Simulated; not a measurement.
**HfB: single points about a listed cell**

Aim: see how energy, forces, stress and gap of HfB answer to distortions that keep the symmetry, other functionals. Nothing is relaxed unless a step says so.

Method: DFT PBEsol, scalar-relativistic, plane waves, PAW.

1 further run of the same task is left out (set aside as unsound or not needed).

### 1 The system as given

Symmetry: Fm-3m, No. 225, cubic system. Conventional cell: a = 4.620 Å, b = 4.620 Å, c = 4.620 Å, α = 90.00°, β = 90.00°, γ = 90.00°. Hf (site symmetry m-3m) has 6 B at 2.31 Å as nearest neighbours. B (site symmetry m-3m) is surrounded by 6 Hf at 2.31 Å.

Coordinates:

```xyz
2
Lattice="0.0000 2.3100 2.3100 2.3100 0.0000 2.3100 2.3100 2.3100 0.0000" Properties=species:S:1:pos:R:3 pbc="T T T"
Hf    2.3100    2.3100    2.3100
B     0.0000    0.0000    0.0000
```

The structure comes from the Crystallography Open Database.

### 2 A change within the space group

The change: strain xx, yy, zz, yz, xz, xy = -3.0, -3.0, -3.0, +0.0, +0.0, +0.0 %.

input.yaml

```yaml
crystal:
  lattice:
    - [0.0, 2.2416471, 2.2416471]
    - [2.2416471, 0.0, 2.2416471]
    - [2.2416471, 2.2416471, 0.0]
  atoms:
    - { symbol: Hf, position: [0.5, 0.5, 0.5] }
    - { symbol: B, position: [0.0, 0.0, 0.0] }
basis:
  ecutwfc: 420
kpoints:
  mp_grid: { grid: [16, 16, 16] }
hamiltonian:
  xc: pbesol
scf:
  occupations: { method: gaussian, width: 0.1 }
output:
  forces: true
  stress: true
  eigenvalues: true
  populations: true
```

Output, cut to the lines that bear on the results:

```text
Warning: RAYON_NUM_THREADS=1 ignored (pool sized by the plan → 1); use --threads N
[...]
Pseudopotentials: kind: paw
Pseudopotential: Hf, paw, valence charge 26, recommended cutoff 420 eV (normal), Hf.paw
Pseudopotential: B, paw, valence charge 3, recommended cutoff 420 eV (normal), B.paw
Functional definition: PBEsol
[...]
Crystal: 2 atoms, lattice volume = 22.528 Å³
Basis set: ecut = 420 eV, 459 PW (Γ), exchange–correlation on 48×48×48 points (8 copies of the dense FFT grid, shifted against one another)
Bands: 19, of which v1, the nominal top of the filled ones, is band 15 counted from 1 (14 counted from 0)
Symmetry: 48 space group operations
Space group: Fm-3m (ITA 225), of the structure as read, at distance tolerance 2.8e-5 Å
k-points: 145 of 4096
[...]
SCF iter   1: F=—  HF=-15750.898439 eV  |F-HF|=—  |Δ(HF+E_count)|=         —  Δρ=7.10e-3  dr2=1.22e-2  ethr=1.77e-3  ⟨swp⟩=5.0  Hψ=11546  notcnv=0
[...]
SCF iter   7: F=-15750.895216 eV  HF=-15750.895216 eV  |F-HF|=4.83e-9  |Δ(HF+E_count)|=   4.64e-8  Δρ=8.53e-6  dr2=1.37e-8  ethr=3.45e-10  ⟨swp⟩=5.8  Hψ=11225  notcnv=0
[...]
SCF converged after 7 iterations
Free energy (F): -15750.895216 eV
[...]
E sigma→0 (E₀):  -15750.892907 eV
Entropy (-TS):   -0.004619 eV (-2.310 meV/atom)
Fermi energy:    21.519264 eV
[...]
--- Forces (eV/Å), atoms counted from 1 ---
  atom   1  Hf     0.00000000    -0.00000000    -0.00000000
  atom   2  B     -0.00000000     0.00000000     0.00000000
[...]
--- Stress (GPa, compression-positive) ---
       51.297214       0.000000      -0.000000
        0.000000      51.297214       0.000000
       -0.000000       0.000000      51.297214
  P = ⅓ Tr σ = 51.2972 GPa (512.972 kbar)
--- Band table (eV; the first three rows and the last of 145) ---
  k-point 0: bands = ["-37.9897", "-6.4577", "-6.4577", "-6.4577", "11.6626", "12.0170", "12.0170", "12.0170", "12.0268", "12.1457", "12.1457", "12.1457", "23.6657", "23.6657", "23.6657", "25.8584", "25.8584", "25.8584", "25.9606"]
[...]
--- Löwdin populations: 2 sites ---
  site symbol       q [e]
     0     Hf     25.5186
     1      B      3.4601
  spilling = 0.000736 (of n_electrons = 29.000000)
```

Wall time 4.4 s (1 thread of an x86-64 CPU, shared host); peak memory 0.4 GiB.

By site:

| atom | Löwdin electrons |
| --- | --- |
| Hf1 | 25.52 |
| B2 | 3.46 |

### 3 A distortion that keeps the symmetry

What differs from the listed cell: strain xx, yy, zz, yz, xz, xy = -2.5, -2.5, -2.5, +0.0, +0.0, +0.0 %.

input.yaml: that of step 2 with these lines changed.

```diff
@@ -2,5 +2,5 @@
   lattice:
-    - [0.0, 2.2416471, 2.2416471]
-    - [2.2416471, 0.0, 2.2416471]
-    - [2.2416471, 2.2416471, 0.0]
+    - [0.0, 2.2523655, 2.2523655]
+    - [2.2523655, 0.0, 2.2523655]
+    - [2.2523655, 2.2523655, 0.0]
   atoms:
@@ -20,2 +20 @@
   eigenvalues: true
-  populations: true
```

Output, cut to the lines that bear on the results:

```text
Warning: RAYON_NUM_THREADS=1 ignored (pool sized by the plan → 1); use --threads N
[...]
[... 4 set-up lines as earlier in the session ...]
[...]
Crystal: 2 atoms, lattice volume = 22.853 Å³
Basis set: ecut = 420 eV, 459 PW (Γ), exchange–correlation on 48×48×48 points (8 copies of the dense FFT grid, shifted against one another)
Bands: 19, of which v1, the nominal top of the filled ones, is band 15 counted from 1 (14 counted from 0)
[... 2 set-up lines as earlier in the session ...]
k-points: 145 of 4096
[...]
SCF iter   1: F=—  HF=-15750.997465 eV  |F-HF|=—  |Δ(HF+E_count)|=         —  Δρ=6.98e-3  dr2=1.23e-2  ethr=1.77e-3  ⟨swp⟩=5.0  Hψ=11571  notcnv=0
[...]
SCF iter   7: F=-15750.994080 eV  HF=-15750.994080 eV  |F-HF|=9.99e-9  |Δ(HF+E_count)|=   4.96e-8  Δρ=9.97e-6  dr2=1.86e-8  ethr=3.45e-10  ⟨swp⟩=5.8  Hψ=11065  notcnv=0
[...]
SCF converged after 7 iterations
Free energy (F): -15750.994080 eV
[...]
E sigma→0 (E₀):  -15750.991806 eV
Entropy (-TS):   -0.004550 eV (-2.275 meV/atom)
Fermi energy:    21.194930 eV
[...]
--- Forces (eV/Å), atoms counted from 1 ---
  atom   1  Hf     0.00000000    -0.00000000    -0.00000000
  atom   2  B     -0.00000000     0.00000000    -0.00000000
[...]
--- Stress (GPa, compression-positive) ---
       46.318014      -0.000000       0.000000
       -0.000000      46.318014       0.000000
       -0.000000      -0.000000      46.318014
  P = ⅓ Tr σ = 46.3180 GPa (463.180 kbar)
--- Band table (eV; the first three rows and the last of 145) ---
  k-point 0: bands = ["-38.3683", "-6.8438", "-6.8438", "-6.8438", "11.3811", "11.6377", "11.6377", "11.6377", "11.6456", "11.7598", "11.7598", "11.7598", "23.3354", "23.3354", "23.3354", "25.4880", "25.4880", "25.4880", "25.5873"]
[...]
```

Wall time 3.4 s (1 thread of an x86-64 CPU, shared host); peak memory 0.4 GiB.

### 4 Functional and cell changed: r2SCAN

The change: strain xx, yy, zz, yz, xz, xy = +0.9, +0.9, +0.9, +0.0, +0.0, +0.0 %.

input.yaml

```yaml
crystal:
  lattice:
    - [0.0, 2.3316447, 2.3316447]
    - [2.3316447, 0.0, 2.3316447]
    - [2.3316447, 2.3316447, 0.0]
  atoms:
    - { symbol: Hf, position: [0.5, 0.5, 0.5] }
    - { symbol: B, position: [0.0, 0.0, 0.0] }
basis:
  ecutwfc: 500
kpoints:
  mp_grid: { grid: [16, 16, 16] }
hamiltonian:
  xc: r2scan
scf:
  occupations: { method: gaussian, width: 0.1 }
output:
  forces: true
  stress: true
  eigenvalues: true
```

Output, cut to the lines that bear on the results:

```text
Warning: RAYON_NUM_THREADS=1 ignored (pool sized by the plan → 1); use --threads N
[...]
[... 1 set-up line as earlier in the session ...]
Pseudopotential: Hf, paw, valence charge 26, recommended cutoff 500 eV (meta_gga), Hf.paw
Pseudopotential: B, paw, valence charge 3, recommended cutoff 500 eV (meta_gga), B.paw
Functional definition: r2SCAN
[...]
Crystal: 2 atoms, lattice volume = 25.352 Å³
Basis set: ecut = 500 eV, 645 PW (Γ), exchange–correlation on 100×100×100 points (64 copies of the dense FFT grid, shifted against one another)
Bands: 19, of which v1, the nominal top of the filled ones, is band 15 counted from 1 (14 counted from 0)
[... 1 set-up line as earlier in the session ...]
Space group: Fm-3m (ITA 225), of the structure as read, at distance tolerance 2.9e-5 Å
k-points: 145 of 4096
[...]
SCF iter   1: F=—  HF=-15890.367684 eV  |F-HF|=—  |Δ(HF+E_count)|=         —  Δρ=8.01e-3  dr2=1.22e-2  dr2_τ=1.14e-1  ethr=1.77e-3  ⟨swp⟩=4.8  Hψ=11062  notcnv=0
[...]
SCF iter   7: F=-15890.395209 eV  HF=-15890.395209 eV  |F-HF|=4.94e-9  |Δ(HF+E_count)|=   6.92e-8  Δρ=1.61e-5  dr2=5.71e-8  dr2_τ=1.23e-9  ethr=3.45e-10  ⟨swp⟩=6.4  Hψ=12398  notcnv=0
[...]
SCF converged after 7 iterations
Free energy (F): -15890.395209 eV
[...]
E sigma→0 (E₀):  -15890.393181 eV
Entropy (-TS):   -0.004056 eV (-2.028 meV/atom)
Fermi energy:    18.998769 eV
[...]
--- Forces (eV/Å), atoms counted from 1 ---
  atom   1  Hf     0.00000000    -0.00000000     0.00000000
  atom   2  B     -0.00000000     0.00000000    -0.00000000
[...]
--- Stress (GPa, compression-positive) ---
       21.604313       0.000000       0.000000
       -0.000000      21.604313      -0.000000
       -0.000000      -0.000000      21.604313
  P = ⅓ Tr σ = 21.6043 GPa (216.043 kbar)
--- Band table (eV; the first three rows and the last of 145) ---
  k-point 0: bands = ["-42.7357", "-10.5785", "-10.5785", "-10.5785", "8.8055", "8.8055", "8.8055", "8.8108", "8.8957", "8.8957", "8.8957", "8.9107", "21.3987", "21.3987", "21.3987", "23.1461", "23.1461", "23.1461", "23.2361"]
[...]
```

It took 7.3 s on 1 thread of an x86-64 CPU, shared host; peak memory 0.49 GiB.

### 5 Summary of results

| step | case | energy (meV/atom) | pressure (GPa) | largest force (eV/Å) | gap on the mesh (eV) |
| --- | --- | --- | --- | --- | --- |
| 2 | a change within the space group | +0.0 | 51.3 | 0.00 | 0.00 |
| 3 | a distortion that keeps the symmetry | -49.4 | 46.3 | 0.00 | 0.00 |
| 4 | functional and cell changed: r2SCAN | n/a | 21.6 | 0.00 | 0.00 |

Energies are counted from step 2, with the smearing taken to zero. Other atoms or functionals have another zero of energy (n/a). A gap of 0.00 means none on the mesh at this level.

The distorted cells of the listed formula and level show no gap on the mesh. Spin-orbit coupling is left out for Hf.
